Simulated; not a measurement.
Debugging a projected density of states of B6Pb, space group Pm-3m (unnamed code's Python interface).

Contents of `b6pb.cif`:
```cif
data_B6Pb
_cell_length_a 4.221809
_cell_length_b 4.221809
_cell_length_c 4.221809
_cell_angle_alpha 90.00000
_cell_angle_beta 90.00000
_cell_angle_gamma 90.00000
_symmetry_space_group_name_H-M 'P 1'
_symmetry_Int_Tables_number 1
loop_
_symmetry_equiv_pos_as_xyz
'x, y, z'
loop_
_atom_site_label
_atom_site_type_symbol
_atom_site_fract_x
_atom_site_fract_y
_atom_site_fract_z
B1 B    0.857040    0.110905    0.110905
B2 B    0.110905    0.110905    0.364769
B3 B    0.110905    0.110905    0.857040
B4 B    0.110905    0.857040    0.110905
B5 B    0.110905    0.364769    0.110905
B6 B    0.364769    0.110905    0.110905
Pb7 Pb    0.000000    0.000000    0.000000
```

Script `pdos_b6pb.py`:
```python
from dataclasses import dataclass

import dft as az
from ase.io import read
import matplotlib.pyplot as plt
import numpy as np


@dataclass
class Settings:
    ecut: int = 470
    filling: str = 'fermi_dirac'
    width_ev: float = 0.1
    scf_tol: float = 1e-09
    max_scf: int = 60
    mesh: tuple[int, ...] = (6, 6, 6)
    xc: str = 'pbesol'


cfg = Settings()

atoms = read('b6pb.cif')
xtal = az.Crystal.from_ase(atoms)

job = (
    xtal.calculation()
    .basis(cfg.ecut)
    .occupations(cfg.filling, width=cfg.width_ev)
    .scf(tolerance=cfg.scf_tol, max_iterations=cfg.max_scf)
    .kpoints(*cfg.mesh, center='gamma')
    .functional(cfg.xc)
    .density_of_states(projected=True, method='smearing', broadening_width=0.15, energy_step=0.1)
)
history = []
result = job.session().plan().execute(on_event=lambda event: history.append(event['data']['dr2_ev']) if event['event'] == 'scf_iter' else None)
report = result.report
print('density residual by iteration (eV):', ' '.join(f'{value:.1e}' for value in history[:40]))

dos = result.density_of_states()
energy = np.asarray(dos.energies_ev) - dos.fermi_ev
curves = {}
for site in result.projected_density_of_states().sites:
    for shell in site.shells:
        weight = sum(np.sum(curve.g_bin_mean_per_ev, axis=0) for curve in shell.curves)
        name = f'{site.species} {shell.label}'
        curves[name] = curves.get(name, 0) + weight

window = (energy > -10) & (energy < 6)
fig, ax = plt.subplots(figsize=(5.5, 3.5))
for name, g in curves.items():
    if g[window].max() > 0.05:
        ax.plot(energy[window], g[window], label=name, lw=1)
        print(f'{name:8s} peak {g[window].max():7.3f} states/eV at {energy[window][g[window].argmax()]:6.2f} eV')
ax.set(xlabel='E - E_F (eV)', ylabel='states/eV')
ax.legend(fontsize=7)
fig.tight_layout()
fig.savefig('pdos.png', dpi=100)
```

Output of `python pdos_b6pb.py`:
```text
density residual by iteration (eV): 1.5e+04 4.1e+03 1.2e+02 9.5e+00 1.8e+00 3.7e-01 9.9e-03 2.1e-03 9.0e-05 2.5e-06 5.1e-07 2.2e-08 4.3e-10
B 2S     peak   0.942 states/eV at   3.71 eV
B 2P     peak   5.511 states/eV at  -4.99 eV
Pb 6S    peak   0.068 states/eV at  -2.29 eV
Pb 6P    peak   0.590 states/eV at   2.71 eV
Pb 5D    peak   0.314 states/eV at  -6.39 eV
```

No error stopped it. What is wrong with the input all the same?

The fault: Cartesian positions are read as fractions. The change:

```diff
--- before
+++ after
@@ -17,2 +17,3 @@
     xc: str = 'pbesol'
+    n_empty: int = 20
 
@@ -31,2 +32,3 @@
     .functional(cfg.xc)
+    .scf(extra_bands=cfg.n_empty)
     .density_of_states(projected=True, method='smearing', broadening_width=0.15, energy_step=0.1)
--- b6pb.cif
+++ b6pb.cif
@@ -19,6 +19,6 @@
-B1 B    0.857040    0.110905    0.110905
-B2 B    0.110905    0.110905    0.364769
-B3 B    0.110905    0.110905    0.857040
-B4 B    0.110905    0.857040    0.110905
-B5 B    0.110905    0.364769    0.110905
-B6 B    0.364769    0.110905    0.110905
+B1 B    0.203003    0.500000    0.500000
+B2 B    0.500000    0.500000    0.796997
+B3 B    0.500000    0.500000    0.203003
+B4 B    0.500000    0.203003    0.500000
+B5 B    0.500000    0.796997    0.500000
+B6 B    0.796997    0.500000    0.500000
```

With that change:

```console
$ python pdos_b6pb.py
density residual by iteration (eV): 2.4e-02 3.2e-03 6.3e-05 2.3e-06 5.8e-08 7.2e-10
B 2S     peak   0.884 states/eV at  -8.17 eV
B 2P     peak   4.642 states/eV at  -2.47 eV
Pb 6S    peak   0.651 states/eV at  -7.97 eV
Pb 6P    peak   2.387 states/eV at   3.33 eV
```

Reading the output:
- Spin-orbit coupling, left out here, can change this gap by several tenths of an eV, and inverted bands can meet off the mesh.
- Peaks are the largest values inside the energy window taken; deeper bands lie outside it.
- The crystal has a gap of about 0.84 eV on the mesh; density of states inside it is the tail of the broadening.
- Spin-orbit coupling, which matters for elements this heavy, is left out.
- This cell is a computed structure, which may not be the phase found in nature.
- Curves are summed over the cell's atoms. Only shells that the potentials hold have channels, so projections don't add up to the total, least of all where a shell is missing (p of most metals); heights and places of peaks move with the mesh.
- The density of states is complete only as far up as bands were computed.
- Hardware and time: 4.1 s on 1 thread of Arm Neoverse V2, with other jobs on the host, peak memory 0.48 GiB.
